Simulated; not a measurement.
**A bilayer of two SnO sheets: a line through an energy map**

How does the energy of a bilayer of two SnO sheets (8 atoms in the cell) vary with distance between the facing planes of atoms, at slide of the upper layer along the diagonal of the surface cell, from Sn5 above Sn4 = 2.03 Å?

Program: an electronic-structure code. Level of theory: DFT PBE+D3(BJ), scalar-relativistic, plane waves, PAW. These are calculated values, not measurements.

7 further runs of the same task are left out: 7 set aside as unsound or not needed.

## 1. The system as given

The structure is monoclinic, space group C2/m (No. 12). The conventional cell has a = 5.403 Å, b = 5.403 Å, c = 22.228 Å, α = 90.00°, β = 90.00°, γ = 90.00°. Sn (site symmetry m) has 4 O at 2.25 Å as nearest neighbours. O (site symmetry 1) has 4 Sn at 2.25 Å as nearest neighbours.

As a file:

```cif
data_structure
_symmetry_space_group_name_H-M 'C2/m'
_symmetry_Int_Tables_number 12
_cell_length_a 5.4031
_cell_length_b 5.4031
_cell_length_c 22.2281
_cell_angle_alpha 90.000
_cell_angle_beta 90.000
_cell_angle_gamma 90.000
_cell_volume 648.91
loop_
_atom_site_label
_atom_site_type_symbol
_atom_site_symmetry_multiplicity
_atom_site_Wyckoff_symbol
_atom_site_fract_x
_atom_site_fract_y
_atom_site_fract_z
_atom_site_occupancy
Sn1 Sn 4 i 0.31250 0.00000 0.81492 1
O1 O 8 j 0.06250 0.25000 0.86809 1
Sn2 Sn 4 i 0.31250 0.50000 0.92127 1
```

This is the geometry of the first run shown, built on a cell relaxed beforehand with the same method.

## 2. What is varied

Atoms count from 1 in the order of the input.

The upper layer of a bilayer is slid along a line and lifted, both layers rigid.

The axes are (1) slide of the upper layer along the diagonal of the surface cell, from Sn5 above Sn4: 8 values from 0.00 to 4.73 Å, periodic; (2) distance between the facing planes of atoms: 6 values from 3.50 to 5.30 Å.

Nothing else is relaxed. Energies count from the two layers apart. Points are written as (first, second).

## 3. The run at (2.03 Å, 3.50 Å)

A dipole layer in the vacuum cancels the field that periodic copies would set up if the slab's two faces differ.

File input.yaml:

```yaml
crystal:
  lattice:
    - [3.8205591864, -1.44263e-05, 0.0]
    - [1.45052e-05, 3.8205591864, 0.0]
    - [0.0, 0.0, 22.2281054423]
  atoms:
    - { symbol: Sn, position: [0.7499972411, 0.2500027589, 0.2024464033] }
    - { symbol: O, position: [0.2499972411, 0.2500027589, 0.2556235112] }
    - { symbol: O, position: [0.7499972411, 0.7500027589, 0.2556235112] }
    - { symbol: Sn, position: [0.2499972411, 0.7500027589, 0.3088006191] }
    - { symbol: Sn, position: [0.6249972411, 1.1250027589, 0.4662589328] }
    - { symbol: O, position: [0.1249972411, 1.1250027589, 0.5194360406] }
    - { symbol: O, position: [0.6249972411, 1.6250027589, 0.5194360406] }
    - { symbol: Sn, position: [0.1249972411, 1.6250027589, 0.5726131485] }
basis:
  ecutwfc: 420
kpoints:
  mp_grid: { grid: [7, 7, 1] }
hamiltonian:
  xc: pbe
  dispersion: d3bj
scf:
  occupations: { method: gaussian, width: 0.05 }
output:
  forces: true
  eigenvalues: true
efield:
  axis: 3
  dipole_correction: true
  ramp_width: 0.04
```

Command:

```
$ dft run input.yaml --threads 2 --pin off --max-ram 6144MiB --backend cpu --events-out ev --progress --plain --runs-dir out
```

Output:

```text
Warning: RAYON_NUM_THREADS=2 ignored (pool sized by the plan → 2); use --threads N
Engine: dft, x86_64-unknown-linux-gnu
Pseudopotentials: kind: paw
Pseudopotential: Sn, paw, valence charge 14, recommended cutoff 420 eV (normal), Sn.paw
Pseudopotential: O, paw, valence charge 6, recommended cutoff 420 eV (normal), O.paw
Functional definition: PBE
  parameter kappa = 0.804
  parameter beta = 0.06672455060314922
  exchange = pbe_x(kappa = kappa, mu = beta*pi^2/3)
  correlation = pbe_c(beta = beta)
Crystal: 8 atoms, lattice volume = 324.456 Å³
Basis set: ecut = 420 eV, 6355 PW (Γ), exchange–correlation on 54×54×300 points (8 copies of the dense FFT grid, shifted against one another)
Bands: 48, of which v1, the nominal top of the filled ones, is band 40 counted from 1 (39 counted from 0)
Symmetry: 2 space group operations
k-points: 16 of 49 (time reversal used)
Non-local potential: Sn, projectors of the file, l = 0: 2, l = 1: 2, l = 2: 2, l = 3: 2
Non-local potential: O, projectors of the file, l = 0: 2, l = 1: 2, l = 2: 1
PAW form: soft (Blöchl's): semilocal exchange-correlation on the pseudo side does not see the compensation charge
PAW one-centre angular grid: Sn, 590 points (default); XC on 64 Gauss nodes
PAW one-centre angular grid: O, 110 points (default); XC on 64 Gauss nodes
Initial density: superposition of atomic densities (neutral atoms: chi_scale 0, normalization atom), corrected by the library's trained network
Initial wavefunctions: pseudopotential atomic-orbital guess
Functional: x = pbe(κ = 0.804, μ = 0.2195149727645171), c = pbe(β = 0.06672455060314922)
SCF iter   1: F=—  HF=-26367.884777 eV  |F-HF|=—  |Δ(HF+E_count)|=         —  Δρ=1.74e-3  dr2=2.96e-2  ethr=1.77e-3  p=-0.000 e·Å  D=-7.88e-7 V/Å  ΔV_dip=0.00 eV  dr2_dipole=7.68e-9  V_vac-E_F(+/−)=3.56/3.56 eV  ⟨swp⟩=7.1  Hψ=3047  notcnv=0
efield: sawtooth ramp at fractional position 0.8675 (placed from the atoms, in the widest stretch of the axis that holds none; the zero of the levels goes with the place), width 0.0400; the density the first Hamiltonian is built on has a dipole p = -0.000 e·Å; the dipole correction subtracts the counter field D = -7.88e-7 V/Å, which shifts the + side's vacuum level by +0.00 eV against the − side's; the planar-averaged density in the ramp window peaks in size at 1.1e-4 e/Å³
preconditioner: auto → Resta (q_TF=auto, 2.160 Å⁻¹)  ε∞=2.1  [insulator: Δε(μ)=2.166 eV  Ē_g=17.591 eV  σ=0.050 eV  W_gap=1.00  n_scr=50 (ndim 8)  ℏωp=18.4 eV  f_vac=0.490  D(μ)=0.00/eV (n_scr^D=0)  ε∞_Penn≈2.1  vacuum switching on, ρ_ref=2.2e-2 e/Å³]
SCF iter   2: F=—  HF=-26367.887100 eV  |F-HF|=—  |Δ(HF+E_count)|=   2.32e-3  Δρ=1.44e-3  dr2=7.86e-3  ethr=3.70e-5  p=0.000 e·Å  D=2.01e-5 V/Å  ΔV_dip=-0.00 eV  dr2_dipole=1.58e-8  V_vac-E_F(+/−)=3.79/3.79 eV  ⟨swp⟩=2.9  Hψ=1711  notcnv=0  defer=50
SCF iter   3: F=—  HF=-26367.887409 eV  |F-HF|=—  |Δ(HF+E_count)|=   3.10e-4  Δρ=5.62e-4  dr2=1.52e-3  ethr=9.83e-6  p=-0.000 e·Å  D=-7.09e-6 V/Å  ΔV_dip=0.00 eV  dr2_dipole=6.70e-10  V_vac-E_F(+/−)=3.78/3.78 eV  ⟨swp⟩=2.0  Hψ=1038  notcnv=0  defer=50
SCF iter   4: F=—  HF=-26367.888795 eV  |F-HF|=—  |Δ(HF+E_count)|=   1.39e-3  Δρ=1.83e-4  dr2=3.15e-4  ethr=1.90e-6  p=-0.000 e·Å  D=-3.76e-6 V/Å  ΔV_dip=0.00 eV  dr2_dipole=2.90e-11  V_vac-E_F(+/−)=3.82/3.82 eV  ⟨swp⟩=2.1  Hψ=979  notcnv=0  defer=50
SCF iter   5: F=—  HF=-26367.889174 eV  |F-HF|=—  |Δ(HF+E_count)|=   3.79e-4  Δρ=6.56e-5  dr2=2.78e-5  ethr=3.94e-7  p=-0.000 e·Å  D=-2.27e-6 V/Å  ΔV_dip=0.00 eV  dr2_dipole=9.15e-11  V_vac-E_F(+/−)=3.86/3.86 eV  ⟨swp⟩=2.1  Hψ=1009  notcnv=0  defer=50
SCF iter   6: F=—  HF=-26367.888988 eV  |F-HF|=—  |Δ(HF+E_count)|=   1.86e-4  Δρ=2.30e-5  dr2=1.75e-6  ethr=3.48e-8  p=0.000 e·Å  D=7.05e-7 V/Å  ΔV_dip=-0.00 eV  dr2_dipole=6.32e-11  V_vac-E_F(+/−)=3.86/3.86 eV  ⟨swp⟩=2.1  Hψ=1069  notcnv=0  defer=50
SCF iter   7: F=—  HF=-26367.888992 eV  |F-HF|=—  |Δ(HF+E_count)|=   3.71e-6  Δρ=5.42e-6  dr2=1.11e-7  ethr=2.19e-9  p=-0.000 e·Å  D=-3.35e-6 V/Å  ΔV_dip=0.00 eV  dr2_dipole=3.94e-10  V_vac-E_F(+/−)=3.86/3.86 eV  ⟨swp⟩=2.0  Hψ=1006  notcnv=0  defer=50
SCF iter   8: F=-26367.888992 eV  HF=-26367.888992 eV  |F-HF|=1.42e-8  |Δ(HF+E_count)|=   4.33e-7  Δρ=2.16e-6  dr2=2.01e-8  ethr=1.25e-10  p=0.000 e·Å  D=6.75e-6 V/Å  ΔV_dip=-0.00 eV  dr2_dipole=1.85e-9  V_vac-E_F(+/−)=3.86/3.86 eV  ⟨swp⟩=14.1  Hψ=3740  notcnv=0
SCF 1 converged in 8 iterations: F = -26367.888992 eV  dr2 = 2.01e-8
SCF converged after 8 iterations
Free energy (F): -26367.888992 eV
Harris-Foulkes:  -26367.888992 eV  (|F-HF|=1.42e-8)
Internal energy: -26367.888992 eV  (E = F + TS)
E sigma→0 (E₀):  -26367.888992 eV
Fermi energy:    2.265684 eV
Dipole field:    D = -0.000039 V/Å  (p = -0.000069 e·Å, saw-weighted, corrected)
Work function:   Φ+ = 3.8622 eV   Φ− = 3.8614 eV
Levels:          The Fermi level and band energies are counted from a zero that moves with the ramp; work functions are not
--- Per-component energies (eV) ---
  E_band       = -993.473677
  E_kinetic    = 1444.624702
  E_local      = -45615.016378  (includes V_loc(G=0)·N_el)
  E_nonlocal   = 63.480710
  E_hartree    = 22716.301899
  E_xc         = -1824.920392
  E_vxc        = -759.402102  (∫ρ·V_xc dr)
  E_paw        = -17175.262614  (= ΣΔE_a)
  E_vpaw       = -1559.769509  (= ΣTr[D̂ρ^β])
  E_aug_tail   = 0.009620  (compensation charges beyond the density's cutoff)
  E_efield     = 0.000000  (sawtooth field / dipole correction)
  E_vefield    = 0.000000  (∫n·V_field dr)
  E_ewald      = 14024.202504
  E_disp       = -1.309043  (pairwise vdW)
  E_smearing   = -0.000000  (= −TS)
  E_closure    = 0.000000  (closes the sum)
  Σ components = -26367.888992   (vs F -26367.888992, Δ=0.00e0)
--- Forces (eV/Å), atoms counted from 1 ---
  atom   1  Sn    -0.00718178    -0.00718172     0.03647249
  atom   2  O      0.01414540    -0.04154720     0.02328636
  atom   3  O     -0.04154709     0.01414571     0.02328636
  atom   4  Sn    -0.03848770    -0.03848741     0.05764835
  atom   5  Sn     0.03848417     0.03848388    -0.05776980
  atom   6  O      0.04155022    -0.01414618    -0.02320713
  atom   7  O     -0.01414587     0.04155032    -0.02320713
  atom   8  Sn     0.00718187     0.00718182    -0.03649868
  max |Σ_I F_I| component: 1.08e-5 eV/Å
--- Band table (eV; the first three rows and the last of 16) ---
  k-point 0: bands = ["-19.8555", "-19.8550", "-19.4981", "-19.4975", "-19.4558", "-19.4548", "-19.4536", "-19.4526", "-19.4442", "-19.4440", "-19.4120", "-19.4117", "-19.4085", "-19.4075", "-19.3789", "-19.3780", "-19.3732", "-19.3731", "-19.3722", "-19.3710", "-17.9141", "-17.9118", "-15.4186", "-15.4184", "-6.3012", "-6.0654", "-3.9130", "-3.9122", "-3.9064", "-3.9060", "-3.3741", "-2.6560", "-1.3345", "-1.3308", "-0.9252", "-0.9245", "-0.9229", "-0.9222", "0.2890", "1.1525", "3.6472", "3.8985", "3.9184", "5.3090", "5.8928", "6.1280", "6.1464", "6.3018"]
  k-point 1: bands = ["-19.8462", "-19.8456", "-19.4981", "-19.4974", "-19.4578", "-19.4564", "-19.4543", "-19.4530", "-19.4483", "-19.4482", "-19.4382", "-19.4372", "-19.4094", "-19.4089", "-19.4020", "-19.4008", "-19.3738", "-19.3723", "-19.3647", "-19.3635", "-17.7525", "-17.7502", "-15.5138", "-15.5136", "-6.2348", "-6.0273", "-3.9235", "-3.9000", "-3.7857", "-3.7798", "-3.5132", "-3.0347", "-1.5759", "-1.5397", "-1.1018", "-1.0996", "-1.0156", "-0.7708", "0.3578", "1.1790", "4.1409", "4.2953", "4.3292", "5.0597", "5.7502", "5.8894", "6.1544", "6.3210"]
  k-point 2: bands = ["-19.8200", "-19.8196", "-19.5891", "-19.5880", "-19.4632", "-19.4620", "-19.4578", "-19.4573", "-19.4536", "-19.4531", "-19.4500", "-19.4498", "-19.4025", "-19.4012", "-19.3859", "-19.3839", "-19.3762", "-19.3753", "-19.3606", "-19.3597", "-17.3424", "-17.3402", "-15.8004", "-15.7999", "-6.0262", "-5.8841", "-4.1286", "-3.9514", "-3.7624", "-3.7042", "-3.4211", "-3.4164", "-1.9724", "-1.9559", "-1.5759", "-1.5742", "-1.0096", "-0.4423", "0.4460", "1.0544", "4.0655", "4.6600", "4.7427", "4.9354", "5.3507", "5.6924", "6.4679", "6.7731"]
  k-point 15: bands = ["-19.7914", "-19.7891", "-19.7773", "-19.7752", "-19.4648", "-19.4647", "-19.4623", "-19.4620", "-19.4335", "-19.4329", "-19.4300", "-19.4298", "-19.3708", "-19.3682", "-19.3676", "-19.3644", "-19.3555", "-19.3540", "-19.3489", "-19.3487", "-16.3673", "-16.3650", "-16.2374", "-16.2356", "-6.6682", "-6.6652", "-6.5427", "-6.5255", "-3.3126", "-3.2411", "-3.0643", "-3.0304", "-0.5430", "-0.5366", "-0.3057", "-0.3054", "-0.2569", "-0.0308", "0.0811", "0.2571", "3.3516", "3.7453", "4.0267", "4.2999", "5.4413", "5.6458", "6.0727", "6.6678"]
```

Wall time 7 s (2 threads of Intel Xeon 6975P-C (Granite Rapids), shared host); peak memory 0.61 GiB.

This gives gap on the mesh 2.17 eV; ionisation potential 4.95 eV; electron affinity 2.78 eV.

That is −291 mJ/m² from the zero.

[end of part 1 of 2]
